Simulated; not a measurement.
# C₃H₆F₂Si: single points with varied inputs

Aim: run C₃H₆F₂Si under a spread of inputs, and see what each costs and gives.

The runs use an electronic-structure code, Gaussian basis; the settings change from run to run.

**1. The relaxed structure**

The geometry comes from an earlier relaxation with PBE0-D4 in a triple-zeta def2 set; it is a stationary point, not always the lowest conformer.

SMILES `C=CC[SiH](F)F`, 12 atoms, charge 0, spin multiplicity 1.

Atoms are counted from 1 here; the program's logs count them from 0.

Bond lengths: C1–C2 1.327 Å, C1–H7 1.086 Å, C1–H8 1.083 Å, C2–C3 1.493 Å, C2–H9 1.088 Å, C3–Si4 1.856 Å, C3–H10 1.095 Å, C3–H11 1.096 Å, Si4–F5 1.590 Å, Si4–F6 1.590 Å, Si4–H12 1.476 Å. Angles: C2–C1–H7 121.7°, C2–C1–H8 121.3°, H7–C1–H8 117.1°, C1–C2–C3 125.1°, C1–C2–H9 118.9°, C3–C2–H9 115.9°, C2–C3–Si4 110.7°, C2–C3–H10 111.1°, C2–C3–H11 111.5°, Si4–C3–H10 107.8°, Si4–C3–H11 108.0°, H10–C3–H11 107.5°, C3–Si4–F5 109.4°, C3–Si4–F6 109.9°, C3–Si4–H12 114.0°, F5–Si4–F6 106.9°, F5–Si4–H12 108.1°, F6–Si4–H12 108.2°.

**2. PBE0-DH/aug-cc-pVDZ**

Set apart from the defaults: coordinates scaled by 1.25, density fitting with def2-universal-jkfit, the search for lower states set to full.

in.yaml

```yaml
crystal:
  periodic: [false, false, false]
  atoms:
    - {symbol: C, position_ang: [2.448604, 0.705432, -0.246108]}
    - {symbol: C, position_ang: [1.313252, -0.484297, -0.032170]}
    - {symbol: C, position_ang: [-0.252540, -0.305329, 0.967637]}
    - {symbol: Si, position_ang: [-2.087973, -0.029236, -0.423536]}
    - {symbol: F, position_ang: [-2.234351, -1.592109, -1.643268]}
    - {symbol: F, position_ang: [-3.755684, 0.016792, 0.657744]}
    - {symbol: H, position_ang: [2.330954, 1.918057, 0.351734]}
    - {symbol: H, position_ang: [3.540281, 0.504162, -1.021329]}
    - {symbol: H, position_ang: [1.484511, -1.677851, -0.659977]}
    - {symbol: H, position_ang: [-0.187974, 0.782698, 1.795794]}
    - {symbol: H, position_ang: [-0.476628, -1.406482, 1.750624]}
    - {symbol: H, position_ang: [-2.026328, 1.499161, -1.454518]}
basis:
  gaussian: {orbitals: aug-cc-pVDZ, fitting: {mean_field: def2-universal-jkfit}}
hamiltonian: {xc: {name: PBE0-DH}}
scf: {lower_state_search: full}
output: {forces: true}
```

On the command line:

```console
> dft run in.yaml --threads 4 --pin off --events-out ev --progress --plain --max-ram 10444MiB
```

Output (excerpt; [...] marks lines left out):

```text
Functional definition: PBE0-DH
  name "PBE0-DH"
  cite "Brémond & Adamo, J. Chem. Phys. 135, 024106 (2011) doi:10.1063/1.3604569"
  cite "Perdew, Burke & Ernzerhof, Phys. Rev. Lett. 77, 3865 (1996) doi:10.1103/PhysRevLett.77.3865"
[...]
615 factors; integrals over basis functions are off by at most 4.6e-1 eV
[...]
mean field -16494.21181962 eV, -606.1511041927 hartree, gradient 2.3e-6 eV, S^2 0.000000; 0 other end points of the search recorded, 0 dependent functions left out; unrestricted orbitals would lower it
10 core orbitals not correlated: weight in the atoms' cores, before any rotation towards them, 1.000 or more for the frozen orbitals, at most 0.000 for the correlated occupied ones
reference -16494.21186455 eV, -606.1511058437 hartree; 18, 18 occupied and 168, 168 virtual orbitals, 615 factors
second order -35.78730042 eV of doubles, -0.00000000 eV of singles
[...]
Total energy: -16498.68527710 eV, -606.3155007228 hartree
Atom 0 at     2.448604     0.705432    -0.246108 Å, force    -2.655945    -2.384623     0.602187 eV/Å
Atom 1 at     1.313252    -0.484297    -0.032170 Å, force     2.453149     2.309024    -0.873007 eV/Å
Atom 2 at    -0.252540    -0.305329     0.967637 Å, force     0.970465    -0.088795     1.160782 eV/Å
Atom 3 at    -2.087973    -0.029236    -0.423536 Å, force    -1.196265    -1.185261    -0.155478 eV/Å
Atom 4 at    -2.234351    -1.592109    -1.643268 Å, force     0.305323     3.861639     3.042469 eV/Å
Atom 5 at    -3.755684     0.016792     0.657744 Å, force     4.097992    -0.155859    -2.690354 eV/Å
Atom 6 at     2.330954     1.918057     0.351734 Å, force     0.281160    -4.391828    -2.078290 eV/Å
Atom 7 at     3.540281     0.504162    -1.021329 Å, force    -3.972757     0.503640     2.783168 eV/Å
Atom 8 at     1.484511    -1.677851    -0.659977 Å, force    -0.638683     4.264295     2.209186 eV/Å
Atom 9 at    -0.187974     0.782698     1.795794 Å, force    -0.216890    -3.590771    -2.961017 eV/Å
Atom 10 at    -0.476628    -1.406482     1.750624 Å, force     0.832064     3.664746    -2.826686 eV/Å
Atom 11 at    -2.026328     1.499161    -1.454518 Å, force    -0.259612    -2.806209     1.787039 eV/Å
Dipole moment:     0.866078     0.460886     0.165588 e Å
```

Wall time 15 s (4 threads of Arm Neoverse N1, shared host); peak memory 0.54 GiB.

Largest force 4.926 eV/Å, dipole 4.78 D.

**3. revPBE/STO-3G**

Set apart from the defaults: high accuracy.

in.yaml

```yaml
crystal:
  periodic: [false, false, false]
  atoms:
    - {symbol: C, position_ang: [1.958883, 0.564346, -0.196886]}
    - {symbol: C, position_ang: [1.050602, -0.387437, -0.025736]}
    - {symbol: C, position_ang: [-0.202032, -0.244263, 0.774109]}
    - {symbol: Si, position_ang: [-1.670378, -0.023389, -0.338829]}
    - {symbol: F, position_ang: [-1.787481, -1.273687, -1.314614]}
    - {symbol: F, position_ang: [-3.004547, 0.013434, 0.526195]}
    - {symbol: H, position_ang: [1.864763, 1.534446, 0.281387]}
    - {symbol: H, position_ang: [2.832225, 0.403330, -0.817063]}
    - {symbol: H, position_ang: [1.187609, -1.342281, -0.527981]}
    - {symbol: H, position_ang: [-0.150379, 0.626158, 1.436635]}
    - {symbol: H, position_ang: [-0.381302, -1.125185, 1.400499]}
    - {symbol: H, position_ang: [-1.621063, 1.199329, -1.163615]}
basis:
  gaussian: {orbitals: STO-3G}
hamiltonian: {xc: {name: revPBE}}
accuracy: high
output: {forces: true}
```

Launched as before.

Output (excerpt; [...] marks lines left out):

```text
Functional definition: revPBE
  name "revPBE"
  cite "Zhang & Yang, Phys. Rev. Lett. 80, 890 (1998) doi:10.1103/PhysRevLett.80.890"
  cite "Perdew, Burke & Ernzerhof, Phys. Rev. Lett. 77, 3865 (1996) doi:10.1103/PhysRevLett.77.3865"
[...]
881 factors; integrals over basis functions are off by at most 2.8e-8 eV
[...]
mean field -16307.62749898 eV, -599.2942568805 hartree, gradient 7.9e-9 eV, S^2 0.000000; 0 other end points of the search recorded, 0 dependent functions left out
[...]
reference -16307.62750208 eV, -599.2942569945 hartree; 28, 28 occupied and 12, 12 virtual orbitals, 881 factors
Total energy: -16307.62750208 eV, -599.2942569945 hartree
Atom 0 at     1.958883     0.564346    -0.196886 Å, force     0.532585     0.511636    -0.080577 eV/Å
Atom 1 at     1.050602    -0.387437    -0.025736 Å, force    -0.043821    -0.457387     0.108803 eV/Å
Atom 2 at    -0.202032    -0.244263     0.774109 Å, force    -0.115007     0.205304     0.714922 eV/Å
Atom 3 at    -1.670378    -0.023389    -0.338829 Å, force     0.684796     1.823762    -0.868155 eV/Å
Atom 4 at    -1.787481    -1.273687    -1.314614 Å, force    -0.184830    -1.979913    -1.526854 eV/Å
Atom 5 at    -3.004547     0.013434     0.526195 Å, force    -2.102037     0.063017     1.404276 eV/Å
Atom 6 at     1.864763     1.534446     0.281387 Å, force     0.012786     0.670359     0.287512 eV/Å
Atom 7 at     2.832225     0.403330    -0.817063 Å, force     0.673864    -0.024665    -0.457722 eV/Å
Atom 8 at     1.187609    -1.342281    -0.527981 Å, force     0.084370    -0.774745    -0.379062 eV/Å
Atom 9 at    -0.150379     0.626158     1.436635 Å, force     0.183974     0.349440     0.346739 eV/Å
Atom 10 at    -0.381302    -1.125185     1.400499 Å, force     0.042595    -0.451087     0.319489 eV/Å
Atom 11 at    -1.621063     1.199329    -1.163615 Å, force     0.230723     0.064280     0.130628 eV/Å
Dipole moment:    -0.013947     0.035692     0.053509 e Å
```

Run time: 2.7 s. Hardware: 4 threads of Arm Neoverse N1, shared host; peak memory 0.48 GiB.

Largest force 2.529 eV/Å, dipole 0.32 D.

**4. revPBE0/aug-pcseg-2**

Options: a grid of angular degree 11, D4 dispersion.

in.yaml: that of step 3 with these lines changed.

```diff
@@ -16,5 +16,3 @@
 basis:
-  gaussian: {orbitals: STO-3G}
-hamiltonian: {xc: {name: revPBE}}
-accuracy: high
-output: {forces: true}
+  gaussian: {orbitals: aug-pcseg-2, final_grid: {core_spheres: 5, valence_spheres: 4, degree: 11}}
+hamiltonian: {xc: {name: revPBE0}, dispersion: d4}
```

Same command.

Output (excerpt; [...] marks lines left out):

```text
Functional definition: revPBE0
  name "revPBE0"
  cite "Zhang & Yang, Phys. Rev. Lett. 80, 890 (1998) doi:10.1103/PhysRevLett.80.890"
  cite "Adamo & Barone, J. Chem. Phys. 110, 6158 (1999) doi:10.1063/1.478522"
  cite "Perdew, Burke & Ernzerhof, Phys. Rev. Lett. 77, 3865 (1996) doi:10.1103/PhysRevLett.77.3865"
[...]
1712 factors; their error is unknown
[...]
mean field -16521.88659998 eV, -607.1681336123 hartree, gradient 2.2e-5 eV, S^2 0.000000; 0 other end points of the search recorded, 0 dependent functions left out
reference -16521.88666952 eV, -607.1681361678 hartree; 28, 28 occupied and 390, 390 virtual orbitals, 1712 factors
Total energy: -16522.47229794 eV, -607.1896576155 hartree
```

It took 17 s on 4 threads of Arm Neoverse N1, shared host; peak memory 1.9 GiB.

**5. B2GP-PLYP/6-31++G****

This run has a point charge of 2.00 e beside it, high accuracy, the search for lower states set to off.

in.yaml: that of step 4 with these lines changed.

```diff
@@ -16,3 +16,5 @@
 basis:
-  gaussian: {orbitals: aug-pcseg-2, final_grid: {core_spheres: 5, valence_spheres: 4, degree: 11}}
-hamiltonian: {xc: {name: revPBE0}, dispersion: d4}
+  gaussian: {orbitals: "6-31++G**", point_charges: [{charge: 2.00, position_ang: [5.982, -0.095, -0.592]}]}
+hamiltonian: {xc: {name: B2GP-PLYP}}
+accuracy: high
+scf: {lower_state_search: off}
```

Launched as before.

Output (excerpt; [...] marks lines left out):

```text
Functional definition: B2GP-PLYP
  name "B2GP-PLYP"
  cite "Karton, Tarnopolsky, Lamère, Schatz & Martin, J. Phys. Chem. A 112, 12868 (2008) doi:10.1021/jp801805p"
  cite "Becke, Phys. Rev. A 38, 3098 (1988) doi:10.1103/PhysRevA.38.3098"
  cite "Lee, Yang & Parr, Phys. Rev. B 37, 785 (1988) doi:10.1103/PhysRevB.37.785"
[...]
3297 factors; integrals over basis functions are off by at most 3.7e-9 eV
[...]
mean field -16499.75800589 eV, -606.3549227788 hartree, gradient 2.1e-8 eV, S^2 0.000000; 0 other end points of the search recorded, 0 dependent functions left out
10 core orbitals not correlated: weight in the atoms' cores, before any rotation towards them, 1.000 or more for the frozen orbitals, at most 0.000 for the correlated occupied ones
reference -16499.75802957 eV, -606.3549236491 hartree; 18, 18 occupied and 126, 126 virtual orbitals, 3297 factors
second order -27.06763181 eV of doubles, -0.00000000 eV of singles
Total energy: -16509.50237702 eV, -606.7130218130 hartree
Checks for a lower state left out: stability, starts, cluster_reference, orbital_swaps, neighbouring_geometries, increment
```

Run time: 12 s. Hardware: 4 threads of Arm Neoverse N1, shared host; peak memory 0.7 GiB.

**6. wB97X-V/6-31G**

in.yaml: that of step 5 with these lines changed.

```diff
@@ -16,5 +16,3 @@
 basis:
-  gaussian: {orbitals: "6-31++G**", point_charges: [{charge: 2.00, position_ang: [5.982, -0.095, -0.592]}]}
-hamiltonian: {xc: {name: B2GP-PLYP}}
-accuracy: high
-scf: {lower_state_search: off}
+  gaussian: {orbitals: 6-31G}
+hamiltonian: {xc: {name: wB97X-V}}
```

Same command.

Output (excerpt; [...] marks lines left out):

```text
Functional definition: wB97X-V
  name "wB97X-V"
  cite "Mardirossian & Head-Gordon, Phys. Chem. Chem. Phys. 16, 9904 (2014) doi:10.1039/C3CP54374A"
  cite "Becke, J. Chem. Phys. 107, 8554 (1997) doi:10.1063/1.475007"
  cite "Vydrov & Van Voorhis, J. Chem. Phys. 133, 244103 (2010) doi:10.1063/1.3521275"
[...]
      + integral(e_c_pw_opposite_spin*poly(b97_u_opposite, cos0, cos1)) + vv10(b, c)
863 factors; integrals over basis functions are off by at most 2.4e-4 eV
331 factors; integrals over basis functions are off by at most 4.3e-6 eV
[...]
mean field -16514.73466557 eV, -606.9053048706 hartree, gradient 8.1e-5 eV, S^2 0.000000; 0 other end points of the search recorded, 0 dependent functions left out
reference -16514.73466379 eV, -606.9053048052 hartree; 28, 28 occupied and 42, 42 virtual orbitals, 863 factors
Total energy: -16514.73466379 eV, -606.9053048052 hartree
```

It took 7.5 s on 4 threads of Arm Neoverse N1, shared host; peak memory 0.48 GiB.

(Part 1 of 2 ends here.)
